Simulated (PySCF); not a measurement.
# Dy(56+), Dy(57+), Dy(58+): ionisation energies in even-tempered 17s10p6d5f4g, part 3 of 3

Wanted: the ionisation energy of dysprosium, up a ladder of methods.

PySCF 2.14.0; even-tempered 17s10p6d5f4g, the non-relativistic Hamiltonian (point nucleus). The scripts are equivalent inputs of a driver's runs. The steps go on from the part before.

### Step 4. Dy(58+): the ladder of methods

**UHF**

The input, input.py:

```python
from pyscf import gto, scf, dft, mp, cc
mol = gto.M(atom="Dy 0 0 0", charge=58, spin=2, symmetry="D2h",
            basis=gto.etbs([(0, 17, 33, 2.2), (1, 10, 43, 2.2), (2, 6, 170, 2.4), (3, 5, 260, 2.4), (4, 4, 390, 2.4)]))
mf = scf.UHF(mol)
mf.irrep_nelec = {'Ag': (2, 2), 'B1u': (1, 0), 'B2u': (1, 1), 'B3u': (1, 0)}
mf.kernel()
```

The log of the run:

```text
damping factor = 0
level_shift factor = 0
DIIS = <class 'pyscf.scf.diis.CDIIS'>
diis_start_cycle = 1
diis_space = 10
diis_damp = 0
SCF conv_tol = 1e-09
SCF conv_tol_grad = None
number electrons alpha = 5  beta = 3
cycle= 1 E= -7257.02852554438  delta_E= -0.00585  |g|= 0.0418  |ddm|= 0.00342
cycle= 2 E= -7257.02852895039  delta_E= -3.41e-06  |g|= 0.00109  |ddm|= 0.000102
cycle= 3 E= -7257.02852895287  delta_E= -2.48e-09  |g|= 2.99e-06  |ddm|= 2.98e-06
cycle= 4 E= -7257.02852895287  delta_E= -2.73e-12  |g|= 2.14e-08  |ddm|= 8.26e-09
converged SCF energy = -7257.02852895287  <S^2> = 2.0000358  2S+1 = 3.0000238
```

CPU time 30 s on a shared host, the integrals not counted.

Orbital energies by shell (radii are means over both spins):

```csv
shell,electrons,mean orbital energy (eV),spread (eV),rms radius (bohr)
1s α,1,-55881.9,0,0.0265
1s β,1,-55826.9,0,0.0265
2s α,1,-12883.6,0,0.102
2s β,1,-12780.7,0,0.102
2p α,3,-12603.3,36.144,0.0878
2p β,1,-12543.7,0,0.0878
```

⟨S²⟩ = 2.000, ⟨L²⟩ = 2.00.

Spin-orbit constants on these orbitals (cm⁻¹; bare nucleus, screened nucleus, mean field): 2p 3435000, 3331000, 3292000. To first order in LS coupling the lowest level has J = 2 and lies 204 eV below the centre of the term.

A non-relativistic calculation at this Z misses sizeable relativistic shifts. Spin-orbit coupling is strong in this species (close to jj coupling), so the high-spin LS determinant is a model state, not a physical level.

**LDA**

Changes to input.py:

```diff
@@ -3,3 +3,3 @@
             basis=gto.etbs([(0, 17, 33, 2.2), (1, 10, 43, 2.2), (2, 6, 170, 2.4), (3, 5, 260, 2.4), (4, 4, 390, 2.4)]))
-mf = scf.UHF(mol)
+mf = dft.UKS(mol, xc="LDA,VWN")
 mf.irrep_nelec = {'Ag': (2, 2), 'B1u': (1, 0), 'B2u': (1, 1), 'B3u': (1, 0)}
```

The log of the run:

```text
damping factor = 0
level_shift factor = 0
DIIS = <class 'pyscf.scf.diis.CDIIS'>
diis_start_cycle = 1
diis_space = 10
diis_damp = 0
SCF conv_tol = 1e-09
SCF conv_tol_grad = None
number electrons alpha = 5  beta = 3
XC functionals = LDA,VWN
    P. A. M. Dirac.,  Math. Proc. Cambridge Philos. Soc. 26, 376 (1930)
    F. Bloch.,  Z. Phys. 57, 545 (1929)
    S. H. Vosko, L. Wilk, and M. Nusair.,  Can. J. Phys. 58, 1200 (1980)
cycle= 1 E= -7249.88282440611  delta_E= -0.0107  |g|= 0.0377  |ddm|= 0.00839
cycle= 2 E= -7249.88282597087  delta_E= -1.56e-06  |g|= 0.00114  |ddm|= 9.94e-05
cycle= 3 E= -7249.88282597309  delta_E= -2.22e-09  |g|= 1.52e-05  |ddm|= 3.73e-06
cycle= 4 E= -7249.88282597309  delta_E=    0  |g|= 4.16e-08  |ddm|= 5.44e-08
converged SCF energy = -7249.88282597309  <S^2> = 2.0000106  2S+1 = 3.000007
```

It used 0.98 s of CPU time after the integrals (shared host).

**PBE**

The input, input.py:

```python
from pyscf import gto, scf, dft, mp, cc
mol = gto.M(atom="Dy 0 0 0", charge=58, spin=2, symmetry="D2h",
            basis=gto.etbs([(0, 17, 33, 2.2), (1, 10, 43, 2.2), (2, 6, 170, 2.4), (3, 5, 260, 2.4), (4, 4, 390, 2.4)]))
mf = dft.UKS(mol, xc="PBE")
mf.irrep_nelec = {'Ag': (2, 2), 'B1u': (1, 0), 'B2u': (1, 1), 'B3u': (1, 0)}
mf.kernel()
```

The log of the run:

```text
damping factor = 0
level_shift factor = 0
DIIS = <class 'pyscf.scf.diis.CDIIS'>
diis_start_cycle = 1
diis_space = 10
diis_damp = 0
SCF conv_tol = 1e-09
SCF conv_tol_grad = None
number electrons alpha = 5  beta = 3
XC functionals = PBE
    J. P. Perdew, K. Burke, and M. Ernzerhof.,  Phys. Rev. Lett. 77, 3865 (1996)
    J. P. Perdew, K. Burke, and M. Ernzerhof.,  Phys. Rev. Lett. 78, 1396 (1997)
    J. P. Perdew, K. Burke, and M. Ernzerhof.,  Phys. Rev. Lett. 77, 3865 (1996)
    J. P. Perdew, K. Burke, and M. Ernzerhof.,  Phys. Rev. Lett. 78, 1396 (1997)
cycle= 1 E= -7256.51258734712  delta_E= -0.00768  |g|= 0.0146  |ddm|= 0.00804
cycle= 2 E= -7256.51258763741  delta_E= -2.9e-07  |g|= 0.000231  |ddm|= 3.79e-05
cycle= 3 E= -7256.51258763752  delta_E= -1.07e-10  |g|= 8.15e-06  |ddm|= 8.82e-07
converged SCF energy = -7256.51258763752  <S^2> = 2.0000143  2S+1 = 3.0000095
```

It used 0.7 s of CPU time after the integrals (shared host).

**PBE0**

The input, input.py:

```python
from pyscf import gto, scf, dft, mp, cc
mol = gto.M(atom="Dy 0 0 0", charge=58, spin=2, symmetry="D2h",
            basis=gto.etbs([(0, 17, 33, 2.2), (1, 10, 43, 2.2), (2, 6, 170, 2.4), (3, 5, 260, 2.4), (4, 4, 390, 2.4)]))
mf = dft.UKS(mol, xc="PBE0")
mf.irrep_nelec = {'Ag': (2, 2), 'B1u': (1, 0), 'B2u': (1, 1), 'B3u': (1, 0)}
mf.kernel()
```

The log of the run:

```text
damping factor = 0
level_shift factor = 0
DIIS = <class 'pyscf.scf.diis.CDIIS'>
diis_start_cycle = 1
diis_space = 10
diis_damp = 0
SCF conv_tol = 1e-09
SCF conv_tol_grad = None
number electrons alpha = 5  beta = 3
XC functionals = PBE0
    C. Adamo and V. Barone.,  J. Chem. Phys. 110, 6158 (1999)
    M. Ernzerhof and G. E. Scuseria.,  J. Chem. Phys. 110, 5029 (1999)
cycle= 1 E= -7256.71605172918  delta_E= -0.00623  |g|= 0.018  |ddm|= 0.00626
cycle= 2 E= -7256.71605224769  delta_E= -5.19e-07  |g|= 0.000233  |ddm|= 4.7e-05
cycle= 3 E= -7256.71605224779  delta_E= -1.02e-10  |g|= 4.33e-06  |ddm|= 6.84e-07
converged SCF energy = -7256.71605224779  <S^2> = 2.0000186  2S+1 = 3.0000124
```

It used 2.6 s of CPU time after the integrals (shared host).

**r2SCAN**

The input, input.py:

```python
from pyscf import gto, scf, dft, mp, cc
mol = gto.M(atom="Dy 0 0 0", charge=58, spin=2, symmetry="D2h",
            basis=gto.etbs([(0, 17, 33, 2.2), (1, 10, 43, 2.2), (2, 6, 170, 2.4), (3, 5, 260, 2.4), (4, 4, 390, 2.4)]))
mf = dft.UKS(mol, xc="R2SCAN")
mf.irrep_nelec = {'Ag': (2, 2), 'B1u': (1, 0), 'B2u': (1, 1), 'B3u': (1, 0)}
mf.kernel()
```

The log of the run:

```text
damping factor = 0
level_shift factor = 0
DIIS = <class 'pyscf.scf.diis.CDIIS'>
diis_start_cycle = 1
diis_space = 10
diis_damp = 0
SCF conv_tol = 1e-09
SCF conv_tol_grad = None
number electrons alpha = 5  beta = 3
XC functionals = R2SCAN
    J. W. Furness, A. D. Kaplan, J. Ning, J. P. Perdew, and J. Sun.,  J. Phys. Chem. Lett. 11, 8208-8215 (2020)
    J. W. Furness, A. D. Kaplan, J. Ning, J. P. Perdew, and J. Sun.,  J. Phys. Chem. Lett. 11, 9248-9248 (2020)
    J. W. Furness, A. D. Kaplan, J. Ning, J. P. Perdew, and J. Sun.,  J. Phys. Chem. Lett. 11, 8208-8215 (2020)
    J. W. Furness, A. D. Kaplan, J. Ning, J. P. Perdew, and J. Sun.,  J. Phys. Chem. Lett. 11, 9248-9248 (2020)
cycle= 1 E= -7257.25168337015  delta_E= -0.00731  |g|= 0.0203  |ddm|= 0.00569
cycle= 2 E= -7257.25168389477  delta_E= -5.25e-07  |g|= 0.000222  |ddm|= 4.3e-05
cycle= 3 E= -7257.25168389484  delta_E= -6.55e-11  |g|= 1.39e-06  |ddm|= 5.16e-07
converged SCF energy = -7257.25168389484  <S^2> = 2.0000248  2S+1 = 3.0000166
```

CPU time 1.2 s on a shared host, the integrals not counted.

**B2PLYP**

The input, input.py:

```python
from pyscf import gto, scf, dft, mp, cc
mol = gto.M(atom="Dy 0 0 0", charge=58, spin=2, symmetry="D2h",
            basis=gto.etbs([(0, 17, 33, 2.2), (1, 10, 43, 2.2), (2, 6, 170, 2.4), (3, 5, 260, 2.4), (4, 4, 390, 2.4)]))
mf = dft.UKS(mol, xc="0.53*HF + 0.47*B88, 0.73*LYP")
mf.irrep_nelec = {'Ag': (2, 2), 'B1u': (1, 0), 'B2u': (1, 1), 'B3u': (1, 0)}
mf.kernel()
```

The log of the run:

```text
damping factor = 0
level_shift factor = 0
DIIS = <class 'pyscf.scf.diis.CDIIS'>
diis_start_cycle = 1
diis_space = 10
diis_damp = 0
SCF conv_tol = 1e-09
SCF conv_tol_grad = None
number electrons alpha = 5  beta = 3
XC functionals = 0.53*HF + 0.47*B88, 0.73*LYP
    A. D. Becke.,  Phys. Rev. A 38, 3098 (1988)
    C. Lee, W. Yang, and R. G. Parr.,  Phys. Rev. B 37, 785 (1988)
    B. Miehlich, A. Savin, H. Stoll, and H. Preuss.,  Chem. Phys. Lett. 157, 200 (1989)
cycle= 1 E= -7257.20927543222  delta_E= -0.00545  |g|= 0.0254  |ddm|= 0.00464
cycle= 2 E= -7257.20927659349  delta_E= -1.16e-06  |g|= 0.000437  |ddm|= 6.77e-05
cycle= 3 E= -7257.20927659387  delta_E= -3.75e-10  |g|= 1.01e-06  |ddm|= 1.24e-06
converged SCF energy = -7257.20927659387  <S^2> = 2.0000237  2S+1 = 3.0000158
```

It used 5.9 s of CPU time after the integrals (shared host).

Script and log cover the SCF part. The PT2 part, added by the driver, -0.27565 hartree before scaling by 0.27, brings the total to -7257.283702 hartree.

**PW91**

The input, input.py:

```python
from pyscf import gto, scf, dft, mp, cc
mol = gto.M(atom="Dy 0 0 0", charge=58, spin=2, symmetry="D2h",
            basis=gto.etbs([(0, 17, 33, 2.2), (1, 10, 43, 2.2), (2, 6, 170, 2.4), (3, 5, 260, 2.4), (4, 4, 390, 2.4)]))
mf = dft.UKS(mol, xc="PW91,PW91")
mf.irrep_nelec = {'Ag': (2, 2), 'B1u': (1, 0), 'B2u': (1, 1), 'B3u': (1, 0)}
mf.kernel()
```

The log of the run:

```text
damping factor = 0
level_shift factor = 0
DIIS = <class 'pyscf.scf.diis.CDIIS'>
diis_start_cycle = 1
diis_space = 10
diis_damp = 0
SCF conv_tol = 1e-09
SCF conv_tol_grad = None
number electrons alpha = 5  beta = 3
XC functionals = PW91,PW91
    J. P. Perdew. In P. Ziesche and H. Eschrig, editors, Proceedings of the 75. WE-Heraeus-Seminar and 21st Annual International Symposium on Electronic Structure of Solids, 11. Berlin, 1991. Akademie Verlag.
    J. P. Perdew, J. A. Chevary, S. H. Vosko, K. A. Jackson, M. R. Pederson, D. J. Singh, and C. Fiolhais.,  Phys. Rev. B 46, 6671 (1992)
    J. P. Perdew, J. A. Chevary, S. H. Vosko, K. A. Jackson, M. R. Pederson, D. J. Singh, and C. Fiolhais.,  Phys. Rev. B 48, 4978 (1993)
    J. P. Perdew. In P. Ziesche and H. Eschrig, editors, Proceedings of the 75. WE-Heraeus-Seminar and 21st Annual International Symposium on Electronic Structure of Solids, 11. Berlin, 1991. Akademie Verlag.
    J. P. Perdew, J. A. Chevary, S. H. Vosko, K. A. Jackson, M. R. Pederson, D. J. Singh, and C. Fiolhais.,  Phys. Rev. B 46, 6671 (1992)
    J. P. Perdew, J. A. Chevary, S. H. Vosko, K. A. Jackson, M. R. Pederson, D. J. Singh, and C. Fiolhais.,  Phys. Rev. B 48, 4978 (1993)
cycle= 1 E= -7256.97719254775  delta_E= -0.00795  |g|= 0.0139  |ddm|= 0.00877
cycle= 2 E= -7256.97719279873  delta_E= -2.51e-07  |g|= 0.000139  |ddm|= 3.71e-05
cycle= 3 E= -7256.97719279877  delta_E= -3.27e-11  |g|= 4e-06  |ddm|= 4.47e-07
converged SCF energy = -7256.97719279877  <S^2> = 2.0000141  2S+1 = 3.0000094
```

It used 0.67 s of CPU time after the integrals (shared host).

**MP2 (all electrons)**

The input, input.py:

```python
from pyscf import gto, scf, dft, mp, cc
mol = gto.M(atom="Dy 0 0 0", charge=58, spin=2, symmetry="D2h",
            basis=gto.etbs([(0, 17, 33, 2.2), (1, 10, 43, 2.2), (2, 6, 170, 2.4), (3, 5, 260, 2.4), (4, 4, 390, 2.4)]))
mf = scf.UHF(mol)
mf.irrep_nelec = {'Ag': (2, 2), 'B1u': (1, 0), 'B2u': (1, 1), 'B3u': (1, 0)}
mf.kernel()
mp.UMP2(mf, frozen=[[137, 138, 139, 140, 141, 142, 143, 144, 145, 146, 147], [137, 138, 139, 140, 141, 142, 143, 144, 145, 146, 147]]).kernel()
```

This step left no log, only its results.

CPU time 3.3 s on a shared host, the integrals not counted.

With 8 electrons correlated, the MP2 correlation energy is -0.27291 hartree (-0.05871 same spin, -0.21420 opposite spin); the SCS form gives -0.27661. Largest pairs of shells: 2s-2p -0.0923, 2p-2p -0.0864, 1s-1s -0.0369, 1s-2p -0.0339, 2s-2s -0.0134.

### Step 5. Orbital energies side by side

Highest occupied Hartree-Fock shell of each state: Dy(56+) 2p at -11999.1 eV; Dy(57+) 2p β at -12270.2 eV; Dy(58+) 2p β at -12543.7 eV.

### Step 6. Differences of total energies

Ionisation energy: Dy(56+) [Ne] (1S) → Dy(57+) [He] 2s2 2p5 (2P).

```csv
method,value (eV),less the reference (eV),"CPU time, both states (s)"
UHF,11995.9,-286.4,54
LDA,11990.5,-291.8,1.9
PBE,11991.5,-290.8,1.9
PBE0,11993.1,-289.2,6.7
r2SCAN,11996.7,-285.6,3.3
B2PLYP,11995.2,-287.1,16
PW91,11993.0,-289.3,2.3
MP2 (all electrons),11997.5,-284.7,63
SCS-MP2 (all electrons),11997.3,-284.9,63
```

Reference: 12081 ± 5 eV (theoretical estimate listed by NIST; NIST Atomic Spectra Database, ionization energies). A first-order spin-orbit estimate (lowest level to lowest level, LS coupling) adds -201.3 eV; the last energy column includes it. The calculation is non-relativistic, so it cannot be held against the reference.

Ionisation energy: Dy(57+) [He] 2s2 2p5 (2P) → Dy(58+) [He] 2s2 2p4 (3P).

| method | value (eV) | less the reference (eV) | CPU time, both states (s) |
| --- | --- | --- | --- |
| UHF | 12267.4 | -102.6 | 58 |
| LDA | 12262.4 | -107.6 | 2 |
| PBE | 12266.2 | -103.8 | 1.6 |
| PBE0 | 12266.9 | -103.1 | 5.8 |
| r2SCAN | 12270.8 | -99.2 | 3 |
| B2PLYP | 12268.3 | -101.7 | 15 |
| PW91 | 12267.8 | -102.2 | 2 |
| MP2 (all electrons) | 12269.0 | -101.0 | 66 |
| SCS-MP2 (all electrons) | 12269.0 | -101.0 | 66 |

Reference: 12370 ± 6 eV (theoretical estimate listed by NIST; NIST Atomic Spectra Database, ionization energies). Spin-orbit coupling is strong in these open shells (close to jj coupling). The scalar numbers leave it out, so it can dominate the gap to the real levels. The calculation is non-relativistic, so it cannot be held against the reference.

Times are CPU seconds on a shared host without the integrals; correlated rows include their Hartree-Fock run, whose time holds the symmetry-adapted start and any spin-orbit constants, while functionals begin from orbitals already made.

### Step 7. What came out

What follows sums up all 3 parts.

| quantity | value |
| --- | --- |
| ionisation energy, Dy(56+) | UHF 11995.9, MP2 (all electrons) 11997.5 eV; reference 12081 ± 5 |
| ionisation energy, Dy(57+) | UHF 12267.4, MP2 (all electrons) 12269.0 eV; reference 12370 ± 6 |

For the first difference the methods span 7.056 eV, from LDA (11990.5) to MP2 (all electrons) (11997.5). The reference is uncertain or not like for like (spin-orbit coupling or other relativistic terms), so no ranking of close methods is drawn. The basis is finite, and no extrapolation was made.
